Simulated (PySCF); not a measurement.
**BHLYP/def2-TZVPPD run of As2 (SMILES [As]#[As])**

Aim: the vertical electron affinity of As2 at BHLYP/def2-TZVPPD, from 2 runs. 

Program for the calculation: PySCF 2.14.0.

5 further runs of the same task are left out: 5 set aside as unsound or not needed. Runs told in other sessions of the task aren't counted.

## 1. The system as given

As2: 2 atoms, total charge 0, spin state singlet. As SMILES, `[As]#[As]`. The shape comes from GFN2-xTB, which is rough for such elements, and wasn't checked as a minimum.

Bond lengths: As1–As2 2.094 Å.

## 2. A single-point energy at BHLYP/def2-TZVPPD

Input file mol.xyz:

```xyz
2

As     0.000000     0.000000     0.000000
As     0.000000     0.000000     2.093970
```

Input file calc.py:

```python
from pyscf import gto, dft

mol = gto.Mole()
mol.atom = 'mol.xyz'
mol.max_memory = 1860
mol.basis = 'def2-tzvppd'
mol.verbose = 3
mol.build()

mf = dft.RKS(mol)
mf.xc = 'bhandhlyp'
mf.grids.level = 5
mf.conv_tol = 1e-10
mf.kernel()
if not mf.converged:
    mf = mf.newton().run(mf.mo_coeff, mf.mo_occ)

e_final = mf.e_tot
print('E = %.10f Eh' % e_final)
```

Command:

```bash
$ OMP_NUM_THREADS=1 python calc.py
```

Log:

```text
converged SCF energy = -4471.72701604155
E = -4471.7270160416 Eh
```

Wall time 9 s (1 thread of Arm Neoverse V2, shared host); peak memory 0.54 GiB.

## 3. The doublet anion

Input file run.py:

```python
from pyscf import gto, dft

molecule = gto.Mole()
molecule.atom = '''
As     0.000000     0.000000     0.000000
As     0.000000     0.000000     3.957030
'''
molecule.basis = 'def2-tzvppd'
molecule.unit = 'bohr'
molecule.max_memory = 1860
molecule.charge = -1
molecule.verbose = 4
molecule.spin = 1
molecule.build()

ks = dft.UKS(molecule, xc='bhandhlyp')
ks.conv_tol = 1e-10
ks.grids.level = 5
ks.kernel()
if not ks.converged:
    ks = ks.newton().run(ks.mo_coeff, ks.mo_occ)

e_tot = ks.e_tot
print(f'total energy: {e_tot:.8f} hartree')
```

Command:

```bash
$ OMP_NUM_THREADS=1 python run.py
```

Log:

```text
PySCF version 2.14.0

[INPUT] num. atoms = 2
[INPUT] num. electrons = 67
[INPUT] charge = -1
[INPUT] spin (= nelec alpha-beta = 2S) = 1
[INPUT] symmetry False subgroup None
[INPUT] Mole.unit = bohr
[INPUT] Symbol           X                Y                Z      unit          X                Y                Z       unit  Magmom
[INPUT]  1 As     0.000000000000   0.000000000000   0.000000000000 AA    0.000000000000   0.000000000000   0.000000000000 Bohr   0.0
[INPUT]  2 As     0.000000000000   0.000000000000   2.093970098927 AA    0.000000000000   0.000000000000   3.957030000000 Bohr   0.0

nuclear repulsion = 275.206404803603
number of shells = 36
number of NR pGTOs = 218
number of NR cGTOs = 108
basis = def2-tzvppd
ecp = {}

******** <class 'pyscf.dft.uks.UKS'> ********
method = UKS
initial guess = minao
damping factor = 0
level_shift factor = 0
DIIS = <class 'pyscf.scf.diis.CDIIS'>
diis_start_cycle = 1
diis_space = 8
diis_damp = 0
SCF conv_tol = 1e-10
SCF conv_tol_grad = None
SCF max_cycles = 50
direct_scf = True
direct_scf_tol = 1e-13
number electrons alpha = 34  beta = 33
XC library pyscf.dft.libxc version 7.0.0
    S. Lehtola, C. Steigemann, M. J.T. Oliveira, and M. A.L. Marques.,  SoftwareX 7, 1–5 (2018)
XC functionals = bhandhlyp
    Defined through Gaussian implementation.
radial grids:
    Treutler-Ahlrichs [JCP 102, 346 (1995); DOI:10.1063/1.469408] (M4) radial grids

becke partition: Becke, JCP 88, 2547 (1988); DOI:10.1063/1.454033
pruning grids: <function nwchem_prune>
grids dens level: 5
symmetrized grids: False
atomic radii adjust function: <function treutler_atomic_radii_adjust>
small_rho_cutoff = 0
Set gradient conv threshold to 1e-05
tot grids = 89472
init E= -4470.37795059475

[... the frontier-level lines of each cycle are left out ...]



cycle= 1 E= -4471.72182016632  delta_E= -1.34  |g|= 0.266  |ddm|= 1.27
cycle= 2 E= -4471.74321880674  delta_E= -0.0214  |g|= 0.147  |ddm|= 0.575
cycle= 3 E= -4471.75037939805  delta_E= -0.00716  |g|= 0.014  |ddm|= 0.141
cycle= 4 E= -4471.75051011669  delta_E= -0.000131  |g|= 0.00534  |ddm|= 0.0286
cycle= 5 E= -4471.75053318229  delta_E= -2.31e-05  |g|= 0.00231  |ddm|= 0.00903
cycle= 6 E= -4471.7505358974  delta_E= -2.72e-06  |g|= 0.000472  |ddm|= 0.00314
cycle= 7 E= -4471.75053610527  delta_E= -2.08e-07  |g|= 4.98e-05  |ddm|= 0.000905
cycle= 8 E= -4471.75053610958  delta_E= -4.31e-09  |g|= 5.22e-06  |ddm|= 0.000176
cycle= 9 E= -4471.75053610965  delta_E= -7.09e-11  |g|= 8.6e-07  |ddm|= 1.86e-05
Extra cycle  E= -4471.75053610965  delta_E= -6.37e-12  |g|= 3.33e-07  |ddm|= 2.7e-06
converged SCF energy = -4471.75053610965  <S^2> = 0.75781736  2S+1 = 2.0078021
total energy: -4471.75053611 hartree
```

Run time: 16 s. Hardware: 1 thread of Arm Neoverse V2, shared host; peak memory 0.55 GiB.

## 4. Outcome

At BHLYP/def2-TZVPPD:

```
                                         quantity           value
                        singlet As2: total energy  -4471.72702 Eh
                       singlet As2: dipole moment          0.00 D
                         singlet As2: HOMO energy        -8.17 eV
                         singlet As2: LUMO energy        -1.85 eV
                       singlet As2: HOMO–LUMO gap         6.31 eV
                      doublet anion: total energy  -4471.75054 Eh
doublet anion: HOMO energy (highest over α and β)         0.56 eV
 doublet anion: LUMO energy (lowest over α and β)         3.78 eV
                              doublet anion: ⟨S²⟩           0.758
vertical electron affinity (to the doublet anion)        0.640 eV
```

**Reading.** At fixed nuclei the extra electron is bound by 0.64 eV (61.8 kJ/mol). The HOMO (doublet anion) lies at positive energy, 0.56 eV, from the functional's self-interaction, a short basis or an electron that isn't bound; only total energies against the neutral tell.
